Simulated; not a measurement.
# CaMnO3: a trial structure relaxed

Where does CaMnO3 go from the start given, structure listed in a database for this formula (Pm-3m, No. 221)?

Program: an electronic-structure code. Level of theory: DFT PBE, scalar-relativistic, plane waves, PAW. These are calculated values, not measurements.

### Step 1. The structure to begin with

It takes space group Pm-3m (No. 221, cubic). The conventional cell has a = 3.802 Å, b = 3.802 Å, c = 3.802 Å, α = 90.00°, β = 90.00°, γ = 90.00°. Around Ca (site symmetry m-3m) lie 12 O at 2.69 Å. Mn (site symmetry m-3m) has 6 O at 1.90 Å in its first shell of neighbours. O (site symmetry 4/mmm) has 2 Mn at 1.90 Å and 4 Ca at 2.69 Å in its first shell of neighbours.

Structure file:

```xyz
5
Lattice="3.8017 0.0000 0.0000 0.0000 3.8017 0.0000 0.0000 0.0000 3.8017" Properties=species:S:1:pos:R:3 pbc="T T T"
Ca    1.9009    1.9009    1.9009
Mn    0.0000    0.0000    0.0000
O     1.9009    0.0000    0.0000
O     0.0000    1.9009    0.0000
O     0.0000    0.0000    1.9009
```

### Step 2. A first look at the start

input.yaml

```yaml
crystal:
  lattice:
    - [3.801716, 0.0, 0.0]
    - [0.0, 3.801716, 0.0]
    - [0.0, 0.0, 3.801716]
  atoms:
    - { symbol: Ca, position: [0.5, 0.5, 0.5] }
    - { symbol: Mn, position: [0.0, 0.0, 0.0], spin: 4.0 }
    - { symbol: O, position: [0.5, 0.0, 0.0] }
    - { symbol: O, position: [0.0, 0.5, 0.0] }
    - { symbol: O, position: [0.0, 0.0, 0.5] }
basis:
  ecutwfc: 420
kpoints:
  mp_grid: { grid: [6, 6, 6] }
hamiltonian:
  xc: pbe
scf:
  occupations: { method: gaussian, width: 0.1 }
  lower_state_search: "off"
output:
  forces: true
  stress: true
  eigenvalues: true
  populations: true
magnetization:
  spin_polarized: true
```

Command:

```sh
$ dft run input.yaml --threads 1 --pin off --max-ram 2560MiB --backend cpu --events-out ev --progress --plain --runs-dir out
```

What it wrote, cut to the lines that bear on the results:

```text
[...]
SCF converged after 11 iterations
Magnetization: 3.0149 μB (23.0074 up, 19.9926 down)
Absolute magnetization: 3.1536 μB (∫|ρ↑−ρ↓|, with the PAW one-centre terms)
Spin contamination: 0.0410 ħ² per cell (⟨S²⟩ above its minimum at these occupations)
Per-site moments (μB) at R_I (Å): [(0.011243235378100014, 1.1088904050449762), (2.3685708879152756, 0.784103925), (0.07962934471792087, 0.784103925), (0.07962934471792012, 0.784103925), (0.07962934471792044, 0.784103925)]
Free energy (F): -7421.626051 eV
[...]
E sigma→0 (E₀):  -7421.622144 eV
Entropy (-TS):   -0.007814 eV (-1.563 meV/atom)
Fermi energy:    9.835078 eV
[...]
--- Forces (eV/Å), atoms counted from 1 ---
[...]
  atom   2  Mn    -0.00000000     0.00000000     0.00000000
  atom   3  O      0.00000000    -0.00000000     0.00000000
  atom   4  O      0.00000000     0.00000000     0.00000000
  atom   5  O      0.00000000     0.00000000     0.00000000
[...]
--- Stress (GPa, compression-positive) ---
       -4.534706       0.000000      -0.000000
        0.000000      -4.534706       0.000000
        0.000000       0.000000      -4.534706
  P = ⅓ Tr σ = -4.5347 GPa (-45.347 kbar)
--- Band table (eV; the first three rows and the last of 40) ---
[...]
--- Löwdin populations: 5 sites ---
  site symbol       q [e]    m [muB]
     0     Ca      8.3027     0.0161
     1     Mn     13.6969     2.5942
     2      O      6.8812     0.1241
     3      O      6.8812     0.1241
     4      O      6.8812     0.1241
  spilling = 0.008301 (of n_electrons = 43.000000)
```

Run time: 5 s. Hardware: 1 thread of Arm Neoverse V2, shared host; peak memory 0.34 GiB.

Site by site:

```tsv
atom	moment in the atom's sphere (μB)	Löwdin electrons
Ca1	0.01	8.30
Mn2	2.37	13.70
O3	0.08	6.88
O4	0.08	6.88
O5	0.08	6.88
```

The Löwdin counts miss 0.36 of the 43 electrons, which the atomic orbitals do not span, so they are no charges.

From the probe: pressure -4.5 GPa, largest force 0.00 eV/Å, gap on this mesh none (metal). Stress or forces are large, so a loose relaxation on a coarse mesh comes first.

[end of part 1 of 3]
